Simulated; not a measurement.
# Si: random displacements

This session takes Si and sets out to compute energies and forces of randomly disturbed cells.

Computed with an electronic-structure code (DFT r2SCAN, scalar-relativistic, plane waves, PAW, unless a step's input says otherwise).

2 further runs of the same task are left out: 2 set aside as unsound or not needed. Runs told in other sessions of the task aren't counted.

### 1 Starting point

It takes space group Fd-3m (No. 227, cubic). Conventional cell: a = 5.444 Å, b = 5.444 Å, c = 5.444 Å, α = 90.00°, β = 90.00°, γ = 90.00°. Around Si (site symmetry -43m) lie 4 Si at 2.36 Å.

Structure file:

```cif
data_structure
_symmetry_space_group_name_H-M 'Fd-3m:1'
_symmetry_Int_Tables_number 227
_cell_length_a 5.4442
_cell_length_b 5.4442
_cell_length_c 5.4442
_cell_angle_alpha 90.000
_cell_angle_beta 90.000
_cell_angle_gamma 90.000
_cell_volume 161.36
loop_
_atom_site_label
_atom_site_type_symbol
_atom_site_symmetry_multiplicity
_atom_site_Wyckoff_symbol
_atom_site_fract_x
_atom_site_fract_y
_atom_site_fract_z
_atom_site_occupancy
Si1 Si 8 b 0.00000 0.00000 0.50000 1
```

It is built from the cell relaxed beforehand with the same method (20.17 Å³/atom).

### 2 Zero of energy

The cell is repeated 4 times, 8 atoms in all. Reference values: F = -5112.5329 eV; pressure 0.00 GPa; largest force 0.000 eV/Å; gap on the mesh 0.77 eV. It was computed beforehand with the settings of the runs below.

### 3 The scan: random displacements

All atoms are moved at random with no net shift, in some cells together with a random strain.

### 4 At rms move = 0.379 Å

Contents of input.yaml:

```yaml
crystal:
  lattice:
    - [5.4464871561, 0.025992841, -0.2195100719]
    - [-0.025992841, -5.6161346979, -0.0222367938]
    - [0.2195100719, -0.0222367938, -5.4187980473]
  atoms:
    - { symbol: Si, position: [0.5135901406, 1.038176156, 1.031531282] }
    - { symbol: Si, position: [0.0078369956, 0.495541963, 0.9652534795] }
    - { symbol: Si, position: [0.045015517, 1.0219494805, 0.4998961662] }
    - { symbol: Si, position: [0.4759829812, 0.4827437391, 0.5334390149] }
    - { symbol: Si, position: [0.7938472194, 0.7522499677, 0.6692950816] }
    - { symbol: Si, position: [0.2597265266, 0.2761848861, 0.7712262892] }
    - { symbol: Si, position: [0.2146729644, 0.733422745, 0.1856349131] }
    - { symbol: Si, position: [0.6893276552, 0.1997310625, 0.3437237735] }
basis:
  ecutwfc: 500
kpoints:
  mp_grid: { grid: [6, 6, 6] }
hamiltonian:
  xc: r2scan
scf:
  occupations: { method: gaussian, width: 0.05 }
output:
  forces: true
  stress: true
  eigenvalues: true
```

The run is started by

```console
dft run input.yaml --threads 1 --pin off --max-ram 2560MiB --backend cpu --events-out ev --progress --plain --runs-dir out
```

What it wrote:

```text
Warning: RAYON_NUM_THREADS=1 ignored (pool sized by the plan → 1); use --threads N
Engine: dft, x86_64-unknown-linux-gnu
Pseudopotentials: kind: paw
Pseudopotential: Si, paw, valence charge 4, recommended cutoff 500 eV (meta_gga), Si.paw
Functional definition: r2SCAN
  parameter k0 = 0.174
  parameter k1 = 0.065
  parameter a1 = 4.9479
  exchange = r2scan_x(k0 = k0, k1 = k1, a1 = a1)
  correlation = r2scan_c
Crystal: 8 atoms, lattice volume = 165.474 Å³
Basis set: ecut = 500 eV, 4193 PW (Γ), exchange–correlation on 160×180×160 points (64 copies of the dense FFT grid, shifted against one another)
Bands: 24, of which v1, the nominal top of the filled ones, is band 16 counted from 1 (15 counted from 0)
Symmetry: 1 space group operations
Space group: P1 (ITA 1), of the structure as read, at distance tolerance 5.5e-5 Å
k-points: 112 of 216 (time reversal used)
Non-local potential: Si, projectors of the file, l = 0: 2, l = 1: 2, l = 2: 2
PAW form: soft (Blöchl's): semilocal exchange-correlation on the pseudo side does not see the compensation charge
PAW frozen core: Si, regenerated for the run's functional (the file was generated under x = pbe(κ = 0.804, μ = 0.2195149727645171), c = pbe(β = 0.06672455060314922))
PAW one-centre angular grid: Si, 302 points (default); XC on 160 Gauss nodes
Initial density: superposition of atomic densities (neutral atoms: chi_scale 0, normalization atom), corrected by the library's trained network
Initial wavefunctions: pseudopotential atomic-orbital guess
Functional: x = r2scan, c = r2scan; τ floored in thin density (d = 2e-4 eV/Å³)
SCF iter   1: F=—  HF=-5107.160457 eV  |F-HF|=—  |Δ(HF+E_count)|=         —  Δρ=4.71e-3  dr2=4.64e-2  dr2_τ=5.61e-2  ethr=1.77e-3  ⟨swp⟩=7.6  Hψ=17030  notcnv=0  defer=13
preconditioner: auto → Resta (q_TF=auto, 2.075 Å⁻¹)  ε∞=5.2  [insulator: Δε(μ)=0.069 eV  Ē_g=7.937 eV  σ=0.050 eV  W_gap=0.51  n_scr=26 (ndim 8)  ℏωp=16.3 eV  f_vac=0.000  D(μ)=0.88/eV (n_scr^D=0)  ε∞_Penn≈5.2]
SCF iter   2: F=—  HF=-5107.201949 eV  |F-HF|=—  |Δ(HF+E_count)|=   4.15e-2  Δρ=2.98e-3  dr2=1.37e-2  dr2_τ=7.79e-5  ethr=1.45e-4  ⟨swp⟩=2.8  Hψ=5966  notcnv=0  defer=286
preconditioner: auto → Kerker (q_TF=auto, 2.075 Å⁻¹)  [metal: Δε(μ)=0.029 eV  Ē_g=7.924 eV  σ=0.050 eV  W_gap=0.31  n_scr=26 (ndim 8)  ℏωp=16.3 eV  f_vac=0.000  D(μ)=0.94/eV (n_scr^D=0)]
SCF iter   3: F=—  HF=-5107.201573 eV  |F-HF|=—  |Δ(HF+E_count)|=   3.76e-4  Δρ=4.36e-4  dr2=3.51e-4  dr2_τ=6.79e-6  ethr=4.29e-5  ⟨swp⟩=2.5  Hψ=4187  notcnv=0  defer=286
SCF iter   4: F=—  HF=-5107.201643 eV  |F-HF|=—  |Δ(HF+E_count)|=   7.01e-5  Δρ=1.21e-4  dr2=3.33e-5  dr2_τ=2.51e-7  ethr=1.10e-6  ⟨swp⟩=2.1  Hψ=4218  notcnv=0  defer=286
SCF iter   5: F=—  HF=-5107.201634 eV  |F-HF|=—  |Δ(HF+E_count)|=   9.13e-6  Δρ=2.60e-5  dr2=1.72e-6  dr2_τ=1.00e-8  ethr=1.04e-7  ⟨swp⟩=2.9  Hψ=4306  notcnv=0  defer=286
SCF iter   6: F=—  HF=-5107.201635 eV  |F-HF|=—  |Δ(HF+E_count)|=   1.06e-6  Δρ=5.93e-6  dr2=1.06e-7  dr2_τ=6.61e-10  ethr=5.38e-9  ⟨swp⟩=2.8  Hψ=4160  notcnv=0  defer=286
SCF iter   7: F=-5107.201635 eV  HF=-5107.201635 eV  |F-HF|=8.00e-10  |Δ(HF+E_count)|=   4.03e-8  Δρ=1.38e-6  dr2=5.93e-9  dr2_τ=3.49e-11  ethr=3.13e-10  ⟨swp⟩=10.2  Hψ=13407  notcnv=0
SCF 1 converged in 7 iterations: F = -5107.201635 eV  dr2 = 5.93e-9
SCF converged after 7 iterations
Free energy (F): -5107.201635 eV
Harris-Foulkes:  -5107.201635 eV  (|F-HF|=8.00e-10)
Internal energy: -5107.200404 eV  (E = F + TS)
E sigma→0 (E₀):  -5107.201020 eV
Entropy (-TS):   -0.001231 eV (-0.154 meV/atom)
Fermi energy:    6.123308 eV
--- Per-component energies (eV) ---
  E_band       = 17.576751
  E_kinetic    = 322.797667
  E_local      = -244.166692  (includes V_loc(G=0)·N_el)
  E_nonlocal   = 202.829588
  E_hartree    = 68.151137
  E_xc         = -410.974905
  E_vxc        = -396.744313  (∫ρ·V_xc dr)
  E_paw        = -4155.522092  (= ΣΔE_a)
  E_vpaw       = -19.279161  (= ΣTr[D̂ρ^β])
  E_aug_tail   = 0.000037  (compensation charges beyond the density's cutoff)
  E_vtau       = 15.837240  (kinetic-family band-sum trace: ∫τ·v_τ [+ j·A + Jᵃ·Aᵃ] dr)
  E_ewald      = -889.703680
  E_core_change = -0.611464  (= ΣΔE_core)
  E_smearing   = -0.001231  (= −TS)
  E_closure    = -0.000000  (closes the sum)
  Σ components = -5107.201635   (vs F -5107.201635, Δ=0.00e0)
--- Forces (eV/Å), atoms counted from 1 ---
  atom   1  Si    -0.64424666     2.25785206     2.26017811
  atom   2  Si    -4.89635526    -1.11964830    -1.10194035
  atom   3  Si     0.09209300    -0.29609271     1.59396485
  atom   4  Si     2.14382294    -5.24049074     3.83278812
  atom   5  Si    -1.83063623     1.14317409    -3.14718454
  atom   6  Si    -0.14987775     5.23378683    -1.96422583
  atom   7  Si     2.51630174    -1.66297656    -2.58120844
  atom   8  Si     2.76890150    -0.31560763     1.10762923
  max |Σ_I F_I| component: 3.28e-6 eV/Å
--- Stress (GPa, compression-positive) ---
        5.007837      -2.149172       9.059749
       -2.149172       3.496501       1.116274
        9.059749       1.116274       3.847239
  P = ⅓ Tr σ = 4.1172 GPa (41.172 kbar)
--- Band table (eV; the first three rows and the last of 112) ---
  k-point 0: bands = ["-6.9129", "-3.6591", "-3.4561", "-2.7056", "-2.0411", "-1.2591", "-1.0280", "2.0209", "2.1524", "2.4589", "2.8645", "3.2770", "3.8157", "4.7490", "5.3884", "5.8401", "5.9745", "6.2496", "6.6053", "7.0088", "7.3667", "7.8714", "8.2157", "8.5955"]
  k-point 1: bands = ["-6.8006", "-4.1113", "-3.3471", "-2.7522", "-2.0196", "-1.2955", "-0.3974", "1.7539", "1.9470", "2.5179", "2.7804", "3.1791", "3.4869", "4.5384", "5.4998", "5.7347", "6.1163", "6.2799", "6.6087", "7.0814", "7.7676", "8.3479", "8.5319", "9.0339"]
  k-point 2: bands = ["-6.4886", "-4.8771", "-3.2673", "-2.6156", "-1.9975", "-1.3826", "0.6732", "1.5782", "1.6046", "2.2677", "2.4883", "3.1785", "3.3151", "3.8589", "4.7300", "5.3973", "6.1711", "6.8055", "7.4253", "7.8804", "8.4077", "9.3214", "9.6566", "10.0391"]
  k-point 111: bands = ["-5.4952", "-4.5181", "-4.1227", "-3.9695", "-2.0316", "-1.3403", "-1.0819", "-0.4313", "3.5448", "3.5692", "3.8920", "4.2259", "4.5882", "5.0386", "5.5314", "6.2550", "6.6862", "6.9441", "7.4031", "7.5731", "8.1228", "8.4884", "9.0329", "9.4690"]
```

Run time: 61 s. Hardware: 1 thread of Intel Xeon at 2.70GHz, shared host; peak memory 0.9 GiB.

### 5 Point rms move = 0.080 Å

Contents of input.yaml:

```yaml
crystal:
  lattice:
    - [5.56109924, -0.0088832315, -0.0756450139]
    - [0.0088832315, -5.3526936666, -0.0179910524]
    - [0.0756450139, -0.0179910524, -5.4706791338]
  atoms:
    - { symbol: Si, position: [0.504717386, 0.9977449306, 1.0144843892] }
    - { symbol: Si, position: [0.0087234815, 0.5023080012, 0.9892385286] }
    - { symbol: Si, position: [-0.0036560806, 1.0106868515, 0.4955843743] }
    - { symbol: Si, position: [0.5010298492, 0.5085673108, 0.4834194638] }
    - { symbol: Si, position: [0.7450322574, 0.7367160385, 0.747435252] }
    - { symbol: Si, position: [0.2541887216, 0.2623307924, 0.755246349] }
    - { symbol: Si, position: [0.2487050195, 0.7455937983, 0.2572562713] }
    - { symbol: Si, position: [0.7412593653, 0.2360522768, 0.2573353718] }
basis:
  ecutwfc: 500
kpoints:
  mp_grid: { grid: [6, 6, 6] }
hamiltonian:
  xc: r2scan
scf:
  occupations: { method: gaussian, width: 0.05 }
output:
  forces: true
  stress: true
  eigenvalues: true
```

The run is started by

```console
dft run input.yaml --threads 1 --pin off --max-ram 2560MiB --backend cpu --events-out ev --progress --plain --runs-dir out
```

What it wrote:

```text
Warning: RAYON_NUM_THREADS=1 ignored (pool sized by the plan → 1); use --threads N
[... 9 set-up lines as earlier in the session ...]
Crystal: 8 atoms, lattice volume = 162.812 Å³
Basis set: ecut = 500 eV, 4101 PW (Γ), exchange–correlation on 180×160×160 points (64 copies of the dense FFT grid, shifted against one another)
Bands: 24, of which v1, the nominal top of the filled ones, is band 16 counted from 1 (15 counted from 0)
[... 2 set-up lines as earlier in the session ...]
k-points: 112 of 216 (time reversal used)
[... 7 set-up lines as earlier in the session ...]
SCF iter   1: F=—  HF=-5112.005230 eV  |F-HF|=—  |Δ(HF+E_count)|=         —  Δρ=3.28e-3  dr2=1.44e-2  dr2_τ=4.79e-2  ethr=1.77e-3  ⟨swp⟩=8.0  Hψ=16444  notcnv=0  defer=9
preconditioner: auto → Kerker (q_TF=auto, 2.080 Å⁻¹)  [metal: Δε(μ)=0.049 eV  Ē_g=8.324 eV  σ=0.050 eV  W_gap=0.49  n_scr=26 (ndim 8)  ℏωp=16.5 eV  f_vac=0.000  D(μ)=0.24/eV (n_scr^D=0)]
SCF iter   2: F=—  HF=-5112.063203 eV  |F-HF|=—  |Δ(HF+E_count)|=   5.80e-2  Δρ=2.30e-3  dr2=7.07e-3  dr2_τ=2.54e-5  ethr=4.50e-5  ⟨swp⟩=2.0  Hψ=5941  notcnv=0  defer=333
preconditioner: auto → Resta (q_TF=auto, 2.080 Å⁻¹)  ε∞=4.9  [insulator: Δε(μ)=0.053 eV  Ē_g=8.312 eV  σ=0.050 eV  W_gap=0.52  n_scr=26 (ndim 8)  ℏωp=16.5 eV  f_vac=0.000  D(μ)=0.23/eV (n_scr^D=0)  ε∞_Penn≈4.9]
SCF iter   3: F=—  HF=-5112.061660 eV  |F-HF|=—  |Δ(HF+E_count)|=   1.54e-3  Δρ=3.64e-4  dr2=1.57e-4  dr2_τ=8.69e-6  ethr=2.21e-5  ⟨swp⟩=2.2  Hψ=4164  notcnv=0  defer=221
automatic band count: iteration 3 solves 23 bands in place of 24: the levels show a gap, and the empty bands left out lie too high to hold charge; the band table lists the bands solved (type scf.n_extra_bands for more)
SCF iter   4: F=—  HF=-5112.061811 eV  |F-HF|=—  |Δ(HF+E_count)|=   1.51e-4  Δρ=1.03e-4  dr2=1.37e-5  dr2_τ=2.24e-7  ethr=4.91e-7  ⟨swp⟩=2.9  Hψ=4457  notcnv=0  defer=221
SCF iter   5: F=—  HF=-5112.061805 eV  |F-HF|=—  |Δ(HF+E_count)|=   5.61e-6  Δρ=1.76e-5  dr2=7.23e-7  dr2_τ=6.32e-9  ethr=4.27e-8  ⟨swp⟩=2.0  Hψ=4142  notcnv=0  defer=221
SCF iter   6: F=-5112.061806 eV  HF=-5112.061806 eV  |F-HF|=1.15e-8  |Δ(HF+E_count)|=   4.67e-7  Δρ=3.54e-6  dr2=2.68e-8  dr2_τ=4.52e-10  ethr=3.13e-10  ⟨swp⟩=10.0  Hψ=13496  notcnv=0
SCF 1 converged in 6 iterations: F = -5112.061806 eV  dr2 = 2.68e-8
SCF converged after 6 iterations
Free energy (F): -5112.061806 eV
Harris-Foulkes:  -5112.061806 eV  (|F-HF|=1.15e-8)
Internal energy: -5112.061517 eV  (E = F + TS)
E sigma→0 (E₀):  -5112.061662 eV
Entropy (-TS):   -0.000288 eV (-0.036 meV/atom)
Fermi energy:    6.421405 eV
--- Per-component energies (eV) ---
  E_band       = 23.454432
  E_kinetic    = 322.211849
  E_local      = -218.420080  (includes V_loc(G=0)·N_el)
  E_nonlocal   = 199.798694
  E_hartree    = 60.651418
  E_xc         = -411.485083
  E_vxc        = -397.201476  (∫ρ·V_xc dr)
  E_paw        = -4155.911076  (= ΣΔE_a)
  E_vpaw       = -19.804120  (= ΣTr[D̂ρ^β])
  E_aug_tail   = 0.000035  (compensation charges beyond the density's cutoff)
  E_vtau       = 15.566069  (kinetic-family band-sum trace: ∫τ·v_τ [+ j·A + Jᵃ·Aᵃ] dr)
  E_ewald      = -908.295810
  E_core_change = -0.611464  (= ΣΔE_core)
  E_smearing   = -0.000288  (= −TS)
  E_closure    = 0.000000  (closes the sum)
  Σ components = -5112.061806   (vs F -5112.061806, Δ=0.00e0)
--- Forces (eV/Å), atoms counted from 1 ---
  atom   1  Si    -0.57983440     0.28465001     1.15998773
  atom   2  Si    -1.04136620     0.00824101    -1.24443873
  atom   3  Si     0.45143282     0.63647994    -1.23042766
  atom   4  Si     0.04788051     0.68300624    -1.21777891
  atom   5  Si     0.33928903    -0.97572984     0.04460797
  atom   6  Si     0.60095164     1.13401439     0.78372693
  atom   7  Si    -0.72585172    -0.62813932     0.78520077
  atom   8  Si     0.90749743    -1.14252310     0.91912533
  max |Σ_I F_I| component: 3.43e-6 eV/Å
--- Stress (GPa, compression-positive) ---
       -1.985351       2.123641       0.829604
        2.123641       1.450346       0.354368
        0.829604       0.354368      -0.534069
  P = ⅓ Tr σ = -0.3564 GPa (-3.564 kbar)
--- Band table (eV; the first three rows and the last of 112) ---
  k-point 0: bands = ["-6.4643", "-2.5502", "-2.3578", "-2.1737", "-2.1172", "-1.9721", "-1.6576", "2.6117", "2.9004", "3.0262", "3.0854", "3.1561", "3.2676", "5.6358", "5.9059", "6.4046", "6.4857", "6.7846", "6.8738", "6.9807", "7.1748", "7.1892", "8.5057"]
  k-point 1: bands = ["-6.3399", "-3.4482", "-2.3505", "-2.2337", "-1.9745", "-1.8529", "-0.6714", "2.3659", "2.7218", "2.7774", "2.9321", "3.0750", "3.2260", "5.1231", "5.4244", "5.8730", "6.7179", "7.0371", "7.3713", "7.5093", "7.6971", "7.8497", "8.5360"]
  k-point 2: bands = ["-5.9710", "-4.4856", "-2.2458", "-2.1358", "-1.9499", "-1.7659", "0.8020", "2.0019", "2.2280", "2.2903", "2.4130", "3.3561", "3.5520", "3.8991", "4.6610", "4.9489", "6.8929", "7.8173", "8.2439", "8.4458", "9.0181", "9.1202", "9.3789"]
  k-point 111: bands = ["-4.2793", "-4.0648", "-3.9863", "-3.8927", "-1.3995", "-1.2697", "-1.2481", "-0.8943", "4.2085", "4.3100", "4.5070", "4.7053", "4.8591", "4.9331", "5.0450", "5.2516", "7.4690", "7.5919", "7.8691", "7.9414", "9.1079", "9.2752", "9.4141"]
```

Run time: 57 s. Hardware: 1 thread of Intel Xeon at 2.70GHz, shared host; peak memory 0.9 GiB.

### 6 At rms move = 0.051 Å

Contents of input.yaml:

```yaml
crystal:
  lattice:
    - [5.4051078263, 0.0758768359, 0.0043444834]
    - [-0.0758768359, -5.4162493239, -0.0046381852]
    - [-0.0043444834, -0.0046381852, -5.4166020781]
  atoms:
    - { symbol: Si, position: [0.4960659088, 1.0072863476, 0.9990694686] }
    - { symbol: Si, position: [-0.0113045352, 0.4985027059, 1.0044465416] }
    - { symbol: Si, position: [-0.000475987, 0.9915729192, 0.494095267] }
    - { symbol: Si, position: [0.4975827194, 0.4972901591, 0.5055494807] }
    - { symbol: Si, position: [0.7585646656, 0.7560204546, 0.7448028979] }
    - { symbol: Si, position: [0.2502484007, 0.2460107303, 0.7563281574] }
    - { symbol: Si, position: [0.2611013837, 0.7502681494, 0.2483701001] }
    - { symbol: Si, position: [0.748217444, 0.2530485339, 0.2473380868] }
basis:
  ecutwfc: 500
kpoints:
  mp_grid: { grid: [6, 6, 6] }
hamiltonian:
  xc: r2scan
scf:
  occupations: { method: gaussian, width: 0.05 }
output:
  forces: true
  stress: true
  eigenvalues: true
```

The run is started by

```console
dft run input.yaml --threads 1 --pin off --max-ram 2560MiB --backend cpu --events-out ev --progress --plain --runs-dir out
```

What it wrote:

```text
Warning: RAYON_NUM_THREADS=1 ignored (pool sized by the plan → 1); use --threads N
[... 9 set-up lines as earlier in the session ...]
Crystal: 8 atoms, lattice volume = 158.542 Å³
Basis set: ecut = 500 eV, 3989 PW (Γ), exchange–correlation on 160×160×160 points (64 copies of the dense FFT grid, shifted against one another)
Bands: 24, of which v1, the nominal top of the filled ones, is band 16 counted from 1 (15 counted from 0)
[... 1 set-up line as earlier in the session ...]
Space group: P1 (ITA 1), of the structure as read, at distance tolerance 5.4e-5 Å
k-points: 112 of 216 (time reversal used)
[... 7 set-up lines as earlier in the session ...]
SCF iter   1: F=—  HF=-5112.239851 eV  |F-HF|=—  |Δ(HF+E_count)|=         —  Δρ=3.26e-3  dr2=1.20e-2  dr2_τ=5.25e-2  ethr=1.77e-3  ⟨swp⟩=7.8  Hψ=16206  notcnv=0  defer=3
preconditioner: auto → Resta (q_TF=auto, 2.090 Å⁻¹)  ε∞=4.9  [insulator: Δε(μ)=0.422 eV  Ē_g=8.451 eV  σ=0.050 eV  W_gap=1.00  n_scr=26 (ndim 8)  ℏωp=16.7 eV  f_vac=0.000  D(μ)=0.00/eV (n_scr^D=0)  ε∞_Penn≈4.9]
SCF iter   2: F=—  HF=-5112.304601 eV  |F-HF|=—  |Δ(HF+E_count)|=   6.47e-2  Δρ=2.22e-3  dr2=5.53e-3  dr2_τ=2.47e-5  ethr=3.74e-5  ⟨swp⟩=2.0  Hψ=5943  notcnv=0  defer=330
SCF iter   3: F=—  HF=-5112.303734 eV  |F-HF|=—  |Δ(HF+E_count)|=   8.66e-4  Δρ=4.31e-4  dr2=2.10e-4  dr2_τ=7.61e-6  ethr=1.73e-5  ⟨swp⟩=2.0  Hψ=4150  notcnv=0  defer=218
automatic band count: iteration 3 solves 23 bands in place of 24: the levels show a gap, and the empty bands left out lie too high to hold charge; the band table lists the bands solved (type scf.n_extra_bands for more)
SCF iter   4: F=—  HF=-5112.303830 eV  |F-HF|=—  |Δ(HF+E_count)|=   9.56e-5  Δρ=7.92e-5  dr2=5.40e-6  dr2_τ=8.39e-8  ethr=6.58e-7  ⟨swp⟩=2.5  Hψ=4232  notcnv=0  defer=218
SCF iter   5: F=—  HF=-5112.303835 eV  |F-HF|=—  |Δ(HF+E_count)|=   5.13e-6  Δρ=1.28e-5  dr2=1.67e-7  dr2_τ=2.09e-9  ethr=1.69e-8  ⟨swp⟩=2.0  Hψ=4075  notcnv=0  defer=218
SCF iter   6: F=-5112.303835 eV  HF=-5112.303835 eV  |F-HF|=5.10e-9  |Δ(HF+E_count)|=   1.35e-7  Δρ=2.30e-6  dr2=6.68e-9  dr2_τ=8.58e-11  ethr=3.13e-10  ⟨swp⟩=8.9  Hψ=11897  notcnv=0
SCF 1 converged in 6 iterations: F = -5112.303835 eV  dr2 = 6.68e-9
SCF converged after 6 iterations
Free energy (F): -5112.303835 eV
Harris-Foulkes:  -5112.303835 eV  (|F-HF|=5.10e-9)
Internal energy: -5112.303835 eV  (E = F + TS)
E sigma→0 (E₀):  -5112.303835 eV
Fermi energy:    6.732086 eV
--- Per-component energies (eV) ---
  E_band       = 29.842856
  E_kinetic    = 325.796728
  E_local      = -211.807171  (includes V_loc(G=0)·N_el)
  E_nonlocal   = 201.203373
  E_hartree    = 59.348565
  E_xc         = -413.186016
  E_vxc        = -399.493345  (∫ρ·V_xc dr)
  E_paw        = -4156.331186  (= ΣΔE_a)
  E_vpaw       = -20.179122  (= ΣTr[D̂ρ^β])
  E_aug_tail   = 0.000035  (compensation charges beyond the density's cutoff)
  E_vtau       = 15.625171  (kinetic-family band-sum trace: ∫τ·v_τ [+ j·A + Jᵃ·Aᵃ] dr)
  E_ewald      = -916.716699
  E_core_change = -0.611464  (= ΣΔE_core)
  E_smearing   = -0.000000  (= −TS)
  E_closure    = -0.000000  (closes the sum)
  Σ components = -5112.303835   (vs F -5112.303835, Δ=0.00e0)
--- Forces (eV/Å), atoms counted from 1 ---
  atom   1  Si     0.77521690     0.55128713     0.38141554
  atom   2  Si     1.14737703    -0.52578156     0.64854636
  atom   3  Si     0.69702626    -0.87004434     0.48078531
  atom   4  Si     0.36119232    -0.15262278     0.23917719
  atom   5  Si    -0.98996718     0.45136658    -0.80430724
  atom   6  Si    -0.93205279    -0.31836267     0.25072810
  atom   7  Si    -0.74282356     0.44714555    -0.21401810
  atom   8  Si    -0.31596849     0.41701218    -0.98233021
  max |Σ_I F_I| component: 3.07e-6 eV/Å
--- Stress (GPa, compression-positive) ---
        2.183700      -3.553771       0.666067
       -3.553771       2.031667      -2.332091
        0.666067      -2.332091       2.097817
  P = ⅓ Tr σ = 2.1044 GPa (21.044 kbar)
--- Band table (eV; the first three rows and the last of 112) ---
  k-point 0: bands = ["-6.3578", "-2.2176", "-2.1274", "-1.9521", "-1.9121", "-1.7618", "-1.7056", "3.0724", "3.1303", "3.1917", "3.2468", "3.2880", "3.3906", "5.9958", "6.2745", "6.5109", "6.9898", "7.0095", "7.1155", "7.1861", "7.2290", "7.3461", "8.7246"]
  k-point 1: bands = ["-6.2292", "-3.2596", "-2.1006", "-1.9797", "-1.8320", "-1.6924", "-0.4958", "2.7978", "2.8780", "2.9350", "2.9945", "3.2134", "3.4927", "5.4351", "5.7822", "5.9705", "6.9705", "7.6165", "7.6460", "7.7513", "7.8221", "7.9222", "8.7097"]
  k-point 2: bands = ["-5.8458", "-4.3422", "-2.0210", "-1.8861", "-1.7470", "-1.6016", "1.0340", "2.2984", "2.3640", "2.4445", "2.5031", "3.5584", "3.8305", "4.1484", "4.9168", "5.1235", "7.1504", "8.1364", "8.4888", "9.1106", "9.2313", "9.3053", "9.4239"]
  k-point 111: bands = ["-4.0615", "-3.9347", "-3.8405", "-3.6762", "-1.2769", "-1.1047", "-0.9505", "-0.9249", "4.6886", "4.8281", "4.8749", "4.9009", "5.0033", "5.0953", "5.2169", "5.2411", "7.9832", "8.0650", "8.2821", "8.3047", "9.4458", "9.5953", "9.6604"]
```

Run time: 64 s. Hardware: 1 thread of Intel Xeon at 2.70GHz, shared host; peak memory 0.86 GiB.

[end of part 1 of 2]
